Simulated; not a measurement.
LaCo2: equation of state with PBE

The system is LaCo2.

```xyz
6
Lattice="0.0000 3.5991 3.5991 3.5991 0.0000 3.5991 3.5991 3.5991 0.0000" Properties=species:S:1:pos:R:3 pbc="T T T"
La    0.0000    0.0000    0.0000
La    1.7996    1.7996    1.7996
Co    4.4989    4.4989    4.4989
Co    4.4989    2.6993    2.6993
Co    2.6993    4.4989    2.6993
Co    2.6993    2.6993    4.4989
```

The cell comes from a database or a generator and needn't be the stable form of this composition.

* Program: an electronic-structure code
* Task: equation of state
* Functional: PBE
* Potentials or basis: built-in PAW
* Cutoff: 420 eV
* Density cutoff: 1680 eV
* k mesh: 7 × 7 × 7
* Occupations: fermi-dirac, width 0.05 eV
* Spin: collinear spin, ferromagnetic start
* Starting moments: [0.0, 0.0, 2.0, 2.0, 2.0, 2.0] μB

The equilibrium volume is 16.27 Å³/atom (rough: see the caveat). The bulk modulus is 99 GPa (rough).

Energy against volume, from the lowest point:
```csv
volume (Å³/atom),energy (meV/atom)
14.608,59.33
14.919,37.96
15.230,22.41
15.541,10.58
15.851,3.18
16.162,0.00
16.473,0.56
```

All runs of the series together: 83 s on 2 threads of Intel(R) Xeon(R) 6975P-C (Granite Rapids), on a shared host.

Caveat: the fit is doubtful: noisy points or a state that changes with volume. Spin-orbit coupling is left out, which matters for the levels of La.
